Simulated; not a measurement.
## Molecular dynamics of RbGeCl3

input.yaml

```yaml
crystal:
  lattice:
    - [-5.916, -7.07982, 0.0]
    - [5.916, -7.07982, 0.0]
    - [-2.292264, 0.0, 7.818665]
  atoms:
    - { symbol: Rb, position: [0.7759071, 0.46579481, 0.33017137] }
    - { symbol: Rb, position: [0.20154644, 0.56278799, 0.67403962] }
    - { symbol: Ge, position: [0.62344298, 0.61673315, 0.93414895] }
    - { symbol: Ge, position: [0.40000461, 0.33604385, 0.07724404] }
    - { symbol: Cl, position: [0.96666, 0.32290998, 0.90064195] }
    - { symbol: Cl, position: [0.04735284, 0.69413946, 0.11464277] }
    - { symbol: Cl, position: [0.60298379, 0.45141327, 0.69695386] }
    - { symbol: Cl, position: [0.24767165, 0.32208577, 0.33528287] }
    - { symbol: Cl, position: [0.41028328, 0.57834862, 0.20915045] }
    - { symbol: Cl, position: [0.81522777, 0.67854174, 0.76366673] }
    - { symbol: Rb, position: [0.2651654, 0.94774624, 0.31203321] }
    - { symbol: Rb, position: [0.68642273, -0.00805265, 0.70190493] }
    - { symbol: Ge, position: [0.15111753, 0.14441989, 0.91467877] }
    - { symbol: Ge, position: [0.84432645, 0.89726181, 0.09403091] }
    - { symbol: Cl, position: [0.44848666, 0.78086053, 0.83646756] }
    - { symbol: Cl, position: [0.64131207, 0.20701457, 0.08109581] }
    - { symbol: Cl, position: [0.13047416, 0.92740043, 0.70903405] }
    - { symbol: Cl, position: [0.63166795, 0.84702867, 0.26830157] }
    - { symbol: Cl, position: [0.86129387, 0.07712277, 0.29566425] }
    - { symbol: Cl, position: [0.32895713, 0.20097089, 0.70415527] }
basis:
  ecutwfc: 420.0
kpoints:
  mp_grid: { grid: [1, 1, 1] }
hamiltonian:
  xc: lda
scf:
  occupations: { method: fermi_dirac, width: 0.05 }
  lower_state_search: "off"
md:
  timestep: 2
  n_steps: 400
  ensemble: nve
  temperature: 800.0
  initial_velocities: maxwell_boltzmann
  seed: 934480
```

Command:

```bash
$ dft run input.yaml --threads 1 --pin off --max-ram 3072MiB --backend cpu --events-out ev --progress --plain --runs-dir out
```

It goes on from the last frame of an earlier run, with new velocities.

Output, in part (step lines):

```
md step     0: t =     0.00 fs  T =   800.0 K  F+E_penalty+E_count = -42098.41491095 eV  E_kin = 1.964752 eV  conserved = -42096.45015897 eV  (9 SCF iters)
md step     1: t =     2.00 fs  T =   788.9 K  F+E_penalty+E_count = -42098.38748116 eV  E_kin = 1.937442 eV  conserved = -42096.45003897 eV  (7 SCF iters)
md step     2: t =     4.00 fs  T =   780.1 K  F+E_penalty+E_count = -42098.36585617 eV  E_kin = 1.915904 eV  conserved = -42096.44995180 eV  (7 SCF iters)
md step     3: t =     6.00 fs  T =   774.2 K  F+E_penalty+E_count = -42098.35137203 eV  E_kin = 1.901466 eV  conserved = -42096.44990624 eV  (7 SCF iters)
md step     4: t =     8.00 fs  T =   771.5 K  F+E_penalty+E_count = -42098.34471337 eV  E_kin = 1.894808 eV  conserved = -42096.44990487 eV  (7 SCF iters)
md step     5: t =    10.00 fs  T =   772.0 K  F+E_penalty+E_count = -42098.34587434 eV  E_kin = 1.895930 eV  conserved = -42096.44994448 eV  (3 SCF iters)
md step     6: t =    12.00 fs  T =   775.3 K  F+E_penalty+E_count = -42098.35420967 eV  E_kin = 1.904193 eV  conserved = -42096.45001664 eV  (3 SCF iters)
md step     7: t =    14.00 fs  T =   781.1 K  F+E_penalty+E_count = -42098.36856022 eV  E_kin = 1.918451 eV  conserved = -42096.45010951 eV  (2 SCF iters)
[... lines left out ...]
md step   399: t =   798.00 fs  T =   790.4 K  F+E_penalty+E_count = -42098.39168301 eV  E_kin = 1.941226 eV  conserved = -42096.45045735 eV  (2 SCF iters)
md step   400: t =   800.00 fs  T =   805.3 K  F+E_penalty+E_count = -42098.42827554 eV  E_kin = 1.977750 eV  conserved = -42096.45052563 eV  (7 SCF iters)
```

The steps, from the saved trajectory:

```csv
time (fs),T (K),potential energy less start (eV),conserved less start (meV/atom)
0.0,800,0.000,0.00
26.0,832,-0.080,-0.02
52.0,846,-0.113,-0.01
78.0,782,0.044,0.00
104.0,761,0.094,-0.02
130.0,576,0.550,0.01
156.0,601,0.488,0.00
182.0,711,0.219,-0.02
208.0,745,0.136,0.00
234.0,793,0.017,-0.03
260.0,553,0.606,0.01
286.0,631,0.416,-0.01
312.0,708,0.226,-0.02
338.0,500,0.737,0.00
364.0,459,0.837,-0.01
390.0,616,0.452,-0.01
416.0,711,0.219,-0.01
442.0,763,0.091,-0.01
468.0,751,0.121,-0.01
494.0,732,0.168,-0.01
520.0,690,0.269,-0.02
546.0,631,0.416,0.00
572.0,753,0.114,-0.02
598.0,760,0.099,-0.02
624.0,681,0.293,-0.01
650.0,610,0.467,0.00
676.0,679,0.298,-0.01
702.0,750,0.122,0.00
728.0,849,-0.121,-0.03
754.0,760,0.097,-0.01
780.0,696,0.256,0.00
```

All steps were run. The conserved energy stayed within 0.039 meV per atom of its start (net change -0.018 meV per atom), so the integration is sound. A run of 0.8 ps of so small a system gives no equilibrium averages. Limits of this set-up: coarse k mesh.

Mean squared displacements from the first frame to the last, about the centre of mass: Rb 0.57 Å², Ge 0.21 Å², Cl 0.40 Å².

Last frame:

```xyz
20
Lattice="-5.9160 -7.0798 0.0000 5.9160 -7.0798 0.0000 -2.2923 0.0000 7.8187" Properties=species:S:1:pos:R:3
Rb -2.289 -8.648 2.411
Rb 0.684 -5.239 5.537
Ge -2.486 -8.436 6.653
Ge -0.218 -5.030 0.676
Cl -5.820 -8.428 7.018
Cl 3.842 -4.926 1.480
Cl -3.181 -7.078 4.956
Cl -0.555 -3.728 2.585
Cl 0.533 -6.836 2.222
Cl -2.468 -10.498 5.458
Rb 3.251 -8.838 3.126
Rb -5.876 -5.937 5.043
Ge -2.075 -1.950 7.183
Ge 0.089 -12.470 0.720
Cl -0.017 -8.602 6.326
Cl -2.409 -5.568 0.713
Cl 3.188 -7.256 5.934
Cl 0.712 -11.061 2.296
Cl -5.997 -7.419 2.133
Cl -2.222 -3.619 5.469
```

Time of the run: 12 min on 1 thread of Arm Neoverse V2 (shared host), peak memory 0.59 GiB.
